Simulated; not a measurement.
# H2S + C3H8Al radical: a complex and its separated parts

Aim: how far the complex at one end of a reaction step lies below its separated, relaxed parts, level by level.

Computed with an electronic-structure code, Gaussian basis. Level: PBE0-D4/def2-TZVP structures, single points in def2-TZVPP, no counterpoise correction.

Levels: SPW92, PBE-D4, BLYP-D4, r2SCAN-D4, B97M-V, PBE0-D4, B3LYP-D4, r2SCAN0-D4, BHLYP-D4, CAM-B3LYP-D4, wB97X-V, wB97M-V, B2PLYP, PBE-QIDH, RPA on PBE, Hartree-Fock, MP2, CCSD, CCSD(T).

Correlated methods freeze the cores. Orbitals are unrestricted. B3LYP uses VWN-RPA correlation. B2PLYP carries no dispersion term here.

94 further runs of the same task are left out: 94 set aside as unsound or not needed.

## 1. The starting structure

The complex: 15 atoms, charge 0, spin multiplicity 2.

Atoms are counted from 1 here; the program's logs count them from 0.

Bond lengths: H1–S6 1.343 Å, C2–Al3 1.949 Å, C2–H7 1.091 Å, C2–H8 1.091 Å, Al3–C4 1.969 Å, Al3–C5 1.969 Å, Al3–S6 2.617 Å, C4–H9 1.095 Å, C4–H10 1.095 Å, C4–H11 1.096 Å, C5–H12 1.096 Å, C5–H13 1.095 Å, C5–H14 1.095 Å, S6–H15 1.343 Å. Angles: Al3–C2–H7 124.6°, Al3–C2–H8 124.6°, H7–C2–H8 110.8°, C2–Al3–C4 117.7°, C2–Al3–C5 117.6°, C2–Al3–S6 98.6°, C4–Al3–C5 120.4°, C4–Al3–S6 96.1°, C5–Al3–S6 96.1°, Al3–C4–H9 112.7°, Al3–C4–H10 112.8°, Al3–C4–H11 110.2°, H9–C4–H10 107.7°, H9–C4–H11 106.6°, H10–C4–H11 106.4°, Al3–C5–H12 110.2°, Al3–C5–H13 112.8°, Al3–C5–H14 112.7° and more.

Coordinates:

```xyz
15
charge 0, multiplicity 2
H    -1.6831   -2.0184   -0.8716
C     1.5182   -1.3364   -0.1263
Al    0.2863    0.1707   -0.0192
C     0.1026    1.0794    1.7179
C    -0.1463    1.1175   -1.6905
S    -1.9581   -1.1669    0.1304
H     1.8579   -1.7934   -1.0570
H     1.9881   -1.8143    0.7348
H    -0.8160    1.6706    1.7902
H     0.1187    0.3851    2.5646
H     0.9354    1.7752    1.8717
H     0.6617    1.8095   -1.9545
H    -0.2653    0.4410   -2.5434
H    -1.0588    1.7171   -1.6122
H    -1.5415   -2.0371    1.0651
```

Its parts: H2S holds atoms 1, 6, 15; C3H8Al radical holds atoms 2, 3, 4, 5, 7, 8, 9, 10, 11, 12, 13, 14. Each part counts its atoms afresh in its own runs.

## 2. Relaxing H2S alone

relax-a/in.yaml

```yaml
crystal:
  periodic: [false, false, false]
  atoms:
    - {symbol: H, position_ang: [-1.683116, -2.018389, -0.871561]}
    - {symbol: S, position_ang: [-1.958144, -1.166943, 0.130390]}
    - {symbol: H, position_ang: [-1.541484, -2.037070, 1.065116]}
basis:
  gaussian: {orbitals: def2-TZVP}
hamiltonian: {xc: pbe0, dispersion: d4}
relax: {f_tol: 0.005, max_steps: 200}
```

The run is started by

```console
$ dft run in.yaml --threads 5 --pin off --events-out ev --progress --plain --max-ram 66560MiB --backend cpu
```

What it wrote, shortened:

```text
Functional definition: PBE0
  name "PBE0"
  cite "Adamo & Barone, J. Chem. Phys. 110, 6158 (1999) doi:10.1063/1.478522"
  cite "Perdew, Burke & Ernzerhof, Phys. Rev. Lett. 77, 3865 (1996) doi:10.1103/PhysRevLett.77.3865"
  parent pbe
[...]
359 factors; their error is unknown
[...]
mean field -10864.45030553 eV, -399.2611845394 hartree, gradient 4.9e-5 eV, S^2 0.000000; 0 other end points of the search recorded, 0 dependent functions left out
[...]
reference -10864.45032204 eV, -399.2611851462 hartree; 9, 9 occupied and 40, 40 virtual orbitals, 359 factors
[...]
359 factors; their error is unknown
[...]
mean field -10864.45046260 eV, -399.2611903117 hartree, gradient 6.8e-5 eV, S^2 0.000000; 1 other end points of the search recorded, 0 dependent functions left out
[...]
reference -10864.45047911 eV, -399.2611909184 hartree; 9, 9 occupied and 40, 40 virtual orbitals, 359 factors
Total energy: -10864.46265886 eV, -399.2616385159 hartree
Atom 0 at    -1.682730    -2.018737    -0.868018 Å, force    -0.000716     0.001973     0.001186 eV/Å
Atom 1 at    -1.958400    -1.166308     0.130406 Å, force     0.001586    -0.003951    -0.000171 eV/Å
Atom 2 at    -1.541614    -2.037357     1.061557 Å, force    -0.000871     0.001979    -0.001015 eV/Å
Dipole moment:     0.090171    -0.224430    -0.008760 e Å
```

Run time: 1.9 s. Hardware: 5 threads of AMD EPYC 7R13, shared host; peak memory 0.72 GiB.

The steps of the relaxation:

```tsv
step	energy from step 1 (eV)	largest force component (eV/Å)
1	0.0000	0.0518
2	-0.0001	0.0284
3	-0.0002	0.0040
```

Distances of close pairs at the start and the end, largest changes first:

```tsv
bond	before (Å)	after (Å)	change (Å)
H1–S2	1.343	1.341	-0.002
S2–H3	1.343	1.341	-0.002
```

## 3. Relaxing C3H8Al radical alone

relax-b/in.yaml

```yaml
crystal:
  periodic: [false, false, false]
  atoms:
    - {symbol: C, position_ang: [1.518210, -1.336356, -0.126273]}
    - {symbol: Al, position_ang: [0.286315, 0.170722, -0.019223]}
    - {symbol: C, position_ang: [0.102589, 1.079438, 1.717924]}
    - {symbol: C, position_ang: [-0.146274, 1.117493, -1.690549]}
    - {symbol: H, position_ang: [1.857913, -1.793397, -1.057044]}
    - {symbol: H, position_ang: [1.988061, -1.814264, 0.734789]}
    - {symbol: H, position_ang: [-0.815951, 1.670585, 1.790217]}
    - {symbol: H, position_ang: [0.118701, 0.385149, 2.564574]}
    - {symbol: H, position_ang: [0.935377, 1.775223, 1.871720]}
    - {symbol: H, position_ang: [0.661680, 1.809511, -1.954460]}
    - {symbol: H, position_ang: [-0.265279, 0.441000, -2.543417]}
    - {symbol: H, position_ang: [-1.058798, 1.717097, -1.612201]}
basis:
  gaussian: {orbitals: def2-TZVP}
magnetization: {spin_polarized: true, initial_magnetization: 1}
hamiltonian: {xc: pbe0, dispersion: d4}
relax: {f_tol: 0.005, max_steps: 200}
```

The run is started by

```console
$ dft run in.yaml --threads 5 --pin off --events-out ev --progress --plain --max-ram 66560MiB --backend cuda --devices 0, --max-vram 37GiB
```

What it wrote, shortened:

```text
[... 5 set-up lines as earlier in the session ...]
[...]
1171 factors; their error is unknown
[...]
mean field -9831.44389477 eV, -361.2988991407 hartree, gradient 7.8e-5 eV, S^2 0.753898; 0 other end points of the search recorded, 0 dependent functions left out
[...]
Atom 8 at     0.754377     2.030067     1.818025 Å, force     0.000295     0.000999    -0.000799 eV/Å
Atom 9 at     0.499504     2.061322    -1.872121 Å, force     0.000439     0.000918     0.000800 eV/Å
Atom 10 at     0.023120     0.511893    -2.565275 Å, force     0.001019     0.000353     0.000113 eV/Å
Atom 11 at    -1.130463     1.468947    -1.626477 Å, force     0.000262    -0.000381     0.000574 eV/Å
Dipole moment:     0.017298    -0.030771    -0.001628 e Å
```

It took 50 s on 1 × a share of an NVIDIA H100 with 5 threads of AMD EPYC 7R13, shared host; peak host memory 0.86 GiB.

Relaxation path: (the energy doesn't fall at every step)

```tsv
step	energy from step 1 (eV)	largest force component (eV/Å)
1	0.0000	0.8782
2	-0.0745	0.1429
3	-0.0833	0.0719
4	-0.0815	0.1998
5	-0.0862	0.0491
6	-0.0866	0.0144
7	-0.0867	0.0016
8	-0.0869	0.0294
9	-0.0870	0.0252
10	-0.0869	0.0503
11	-0.0870	0.0433
12	-0.0872	0.0071
13	-0.0863	0.1027
14	-0.0798	0.3669
15	-0.0873	0.0023
16	-0.0875	0.0305
17	-0.0875	0.0283
18	-0.0877	0.0315
19	-0.0879	0.0177
20	-0.0880	0.0401
21	-0.0881	0.0249
22	-0.0882	0.0019
23	-0.0883	0.0052
24	-0.0700	0.4469
25	-0.0883	0.0045
```

Close pairs (by a distance rule), those that changed most:

```tsv
bond	before (Å)	after (Å)	change (Å)
C1–Al2	1.949	1.933	-0.016
Al2–C3	1.969	1.956	-0.013
Al2–C4	1.969	1.956	-0.013
C4–H11	1.095	1.093	-0.002
C3–H8	1.095	1.093	-0.002
C1–H5	1.091	1.090	-0.001
C1–H6	1.091	1.090	-0.001
C3–H7	1.095	1.095	+0.000
```

## 4. SPW92/def2-TZVPP

parta/in.yaml

```yaml
crystal:
  periodic: [false, false, false]
  atoms:
    - {symbol: H, position_ang: [-1.682730, -2.018737, -0.868018]}
    - {symbol: S, position_ang: [-1.958400, -1.166308, 0.130406]}
    - {symbol: H, position_ang: [-1.541614, -2.037357, 1.061557]}
basis:
  gaussian: {orbitals: def2-TZVPP}
hamiltonian: {xc: lda}
```

partb/in.yaml

```yaml
crystal:
  periodic: [false, false, false]
  atoms:
    - {symbol: C, position_ang: [1.443807, -1.400525, -0.121573]}
    - {symbol: Al, position_ang: [0.499680, 0.283854, -0.033482]}
    - {symbol: C, position_ang: [0.163066, 1.114053, 1.705297]}
    - {symbol: C, position_ang: [-0.084050, 1.152261, -1.686057]}
    - {symbol: H, position_ang: [1.677303, -1.926904, -1.047004]}
    - {symbol: H, position_ang: [1.809372, -1.946815, 0.747877]}
    - {symbol: H, position_ang: [-0.884873, 1.413284, 1.811356]}
    - {symbol: H, position_ang: [0.411700, 0.460763, 2.545490]}
    - {symbol: H, position_ang: [0.754377, 2.030067, 1.818025]}
    - {symbol: H, position_ang: [0.499504, 2.061322, -1.872121]}
    - {symbol: H, position_ang: [0.023120, 0.511893, -2.565275]}
    - {symbol: H, position_ang: [-1.130463, 1.468947, -1.626477]}
basis:
  gaussian: {orbitals: def2-TZVPP}
magnetization: {spin_polarized: true, initial_magnetization: 1}
hamiltonian: {xc: lda}
```

Each run has its own folder and the same command.

The run is started by

```console
$ dft run in.yaml --threads 5 --pin off --events-out ev --progress --plain --max-ram 66560MiB --backend cpu
```

parta printed, shortened:

```text
Functional definition: SPW92
  name "SPW92"
  cite "Dirac, Proc. Camb. Phil. Soc. 26, 376 (1930) doi:10.1017/S0305004100016108"
  cite "Slater, Phys. Rev. 81, 385 (1951) doi:10.1103/PhysRev.81.385"
  cite "Perdew & Wang, Phys. Rev. B 45, 13244 (1992) doi:10.1103/PhysRevB.45.13244"
[...]
402 factors; their error is unknown
[...]
mean field -10830.30351784 eV, -398.0063132371 hartree, gradient 1.6e-5 eV, S^2 0.000000; 0 other end points of the search recorded, 0 dependent functions left out
reference -10830.30353868 eV, -398.0063140030 hartree; 9, 9 occupied and 61, 61 virtual orbitals, 402 factors
Total energy: -10830.30353868 eV, -398.0063140030 hartree
```

partb printed, shortened:

```text
[... 5 set-up lines as earlier in the session ...]
[...]
1281 factors; their error is unknown
[...]
mean field -9778.45073302 eV, -359.3514363667 hartree, gradient 1.2e-5 eV, S^2 0.752035; 0 other end points of the search recorded, 0 dependent functions left out
reference -9778.45077851 eV, -359.3514380382 hartree; 20, 19 occupied and 227, 228 virtual orbitals, 1281 factors
Total energy: -9778.45077851 eV, -359.3514380382 hartree
```

Times: 0.31 s (parta), 3 s (partb) on 5 threads of AMD EPYC 7R13, shared host; peak memory 0.72 GiB.

## 5. PBE-D4/def2-TZVPP

Each input of step 4 (parta, partb) changes in the same lines:

```diff
-hamiltonian: {xc: lda}
+hamiltonian: {xc: pbe, dispersion: d4}
```

One command serves all of them, each in its own folder.

The run is started by

```console
$ dft run in.yaml --threads 5 --pin off --events-out ev --progress --plain --max-ram 66560MiB --backend cpu
```

Output in parta, shortened:

```text
Functional definition: PBE
  name "PBE"
[... 2 set-up lines as earlier in the session ...]
[...]
402 factors; their error is unknown
[...]
mean field -10863.54274876 eV, -399.2278324431 hartree, gradient 3.3e-5 eV, S^2 0.000000; 0 other end points of the search recorded, 0 dependent functions left out
reference -10863.54277101 eV, -399.2278332608 hartree; 9, 9 occupied and 61, 61 virtual orbitals, 402 factors
Total energy: -10863.55780808 eV, -399.2283858630 hartree
```

Log of partb, shortened:

```text
[... 4 set-up lines as earlier in the session ...]
[...]
1281 factors; their error is unknown
[...]
mean field -9830.25144743 eV, -361.2550775092 hartree, gradient 5.9e-5 eV, S^2 0.753130; 0 other end points of the search recorded, 0 dependent functions left out
reference -9830.25149801 eV, -361.2550793680 hartree; 20, 19 occupied and 227, 228 virtual orbitals, 1281 factors
Total energy: -9830.44020494 eV, -361.2620142197 hartree
```

Wall times: 0.36 s (parta), 3.9 s (partb) on 5 threads of AMD EPYC 7R13, shared host; peak memory 0.72 GiB.

## 6. BLYP-D4/def2-TZVPP

Each input of step 5 (parta, partb) changes in the same lines:

```diff
-hamiltonian: {xc: pbe, dispersion: d4}
+hamiltonian: {xc: {name: BLYP}, dispersion: d4}
```

The same command starts each run, in its folder.

The run is started by

```console
$ dft run in.yaml --threads 5 --pin off --events-out ev --progress --plain --max-ram 66560MiB --backend cpu
```

Output in parta, shortened:

```text
Functional definition: BLYP
  name "BLYP"
  cite "Becke, Phys. Rev. A 38, 3098 (1988) doi:10.1103/PhysRevA.38.3098"
  cite "Lee, Yang & Parr, Phys. Rev. B 37, 785 (1988) doi:10.1103/PhysRevB.37.785"
[...]
402 factors; their error is unknown
[...]
mean field -10868.21011121 eV, -399.3993548497 hartree, gradient 2.3e-5 eV, S^2 0.000000; 0 other end points of the search recorded, 0 dependent functions left out
reference -10868.21032509 eV, -399.3993627094 hartree; 9, 9 occupied and 61, 61 virtual orbitals, 402 factors
Total energy: -10868.24601786 eV, -399.4006743946 hartree
```

Output in partb, shortened:

```text
[... 4 set-up lines as earlier in the session ...]
[...]
1281 factors; their error is unknown
[...]
mean field -9836.96577590 eV, -361.5018245294 hartree, gradient 2.8e-5 eV, S^2 0.752520; 0 other end points of the search recorded, 0 dependent functions left out
reference -9836.96620297 eV, -361.5018402241 hartree; 20, 19 occupied and 227, 228 virtual orbitals, 1281 factors
Total energy: -9837.37294040 eV, -361.5167875490 hartree
```

Wall times: 0.35 s (parta), 4.2 s (partb) on 5 threads of AMD EPYC 7R13, shared host; peak memory 0.72 GiB.

## 7. r2SCAN-D4/def2-TZVPP

Each input of step 6 (parta, partb) changes in the same lines:

```diff
-hamiltonian: {xc: {name: BLYP}, dispersion: d4}
+hamiltonian: {xc: r2scan, dispersion: d4}
```

One command serves all of them, each in its own folder.

The run is started by

```console
$ dft run in.yaml --threads 5 --pin off --events-out ev --progress --plain --max-ram 66560MiB --backend cpu
```

parta printed, shortened:

```text
Functional definition: r2SCAN
  name "r2SCAN"
  cite "Furness, Kaplan, Ning, Perdew & Sun, J. Phys. Chem. Lett. 11, 8208 (2020) doi:10.1021/acs.jpclett.0c02405"
  cite "Furness, Kaplan, Ning, Perdew & Sun, J. Phys. Chem. Lett. 11, 9248 (2020) doi:10.1021/acs.jpclett.0c03077"
  parent r2scan
[...]
402 factors; their error is unknown
[...]
mean field -10867.52471325 eV, -399.3741669390 hartree, gradient 2.2e-5 eV, S^2 0.000000; 0 other end points of the search recorded, 0 dependent functions left out
reference -10867.52471994 eV, -399.3741671850 hartree; 9, 9 occupied and 61, 61 virtual orbitals, 402 factors
Total energy: -10867.52806828 eV, -399.3742902342 hartree
```

partb printed, shortened:

```text
[... 5 set-up lines as earlier in the session ...]
[...]
1281 factors; their error is unknown
[...]
mean field -9836.13568227 eV, -361.4713191513 hartree, gradient 5.0e-5 eV, S^2 0.755674; 0 other end points of the search recorded, 0 dependent functions left out
reference -9836.13569879 eV, -361.4713197583 hartree; 20, 19 occupied and 227, 228 virtual orbitals, 1281 factors
Total energy: -9836.18474045 eV, -361.4731220060 hartree
```

They took 0.66 s (parta), 6 s (partb) on 5 threads of AMD EPYC 7R13, shared host; peak memory 0.72 GiB.

## 8. B97M-V/def2-TZVPP

The same edit goes into each in.yaml of step 7 (parta, partb):

```diff
-hamiltonian: {xc: r2scan, dispersion: d4}
+hamiltonian: {xc: {name: B97M-V}}
```

Each run has its own folder and the same command.

The run is started by

```console
$ dft run in.yaml --threads 5 --pin off --events-out ev --progress --plain --max-ram 66560MiB --backend cpu
```

parta printed, shortened:

```text
Functional definition: B97M-V
  name "B97M-V"
  cite "Mardirossian & Head-Gordon, J. Chem. Phys. 142, 074111 (2015) doi:10.1063/1.4907719"
  cite "Becke, J. Chem. Phys. 107, 8554 (1997) doi:10.1063/1.475007"
  cite "Vydrov & Van Voorhis, J. Chem. Phys. 133, 244103 (2010) doi:10.1063/1.3521275"
  # Of w^i u^j: cxij and so on, Table III.
[...]
  gx(w, u) = cx00 + cx01*u + cx02*u^2 + (cx10 + cx11*u)*w
[...]
  gos(w, u) = cos00 + cos01*u + cos03*u^3 + cos10*w + cos32*w^3*u^2
[...]
      + integral(e_c_pw_mod_opposite_spin*gos(b97_w_opposite, b97_u_opposite)) + vv10(b, c)
402 factors; their error is unknown
[...]
mean field -10865.55699694 eV, -399.3018546986 hartree, gradient 2.2e-5 eV, S^2 0.000000; 0 other end points of the search recorded, 0 dependent functions left out
reference -10865.55703159 eV, -399.3018559720 hartree; 9, 9 occupied and 61, 61 virtual orbitals, 402 factors
Total energy: -10865.55703159 eV, -399.3018559720 hartree
```

Log of partb, shortened:

```text
[... 5 set-up lines as earlier in the session ...]
  # Of w^i u^j: cxij and so on, Table III.
[...]
  gx(w, u) = cx00 + cx01*u + cx02*u^2 + (cx10 + cx11*u)*w
[...]
  gos(w, u) = cos00 + cos01*u + cos03*u^3 + cos10*w + cos32*w^3*u^2
[...]
      + integral(e_c_pw_mod_opposite_spin*gos(b97_w_opposite, b97_u_opposite)) + vv10(b, c)
1281 factors; their error is unknown
[...]
mean field -9837.43349392 eV, -361.5190128496 hartree, gradient 7.2e-5 eV, S^2 0.753980; 0 other end points of the search recorded, 0 dependent functions left out
reference -9837.43356305 eV, -361.5190153901 hartree; 20, 19 occupied and 227, 228 virtual orbitals, 1281 factors
Total energy: -9837.43356305 eV, -361.5190153901 hartree
```

Times: 1.1 s (parta), 9.5 s (partb) on 5 threads of AMD EPYC 7R13, shared host; peak memory 0.72 GiB.

(Continued in part 2 of 3.)
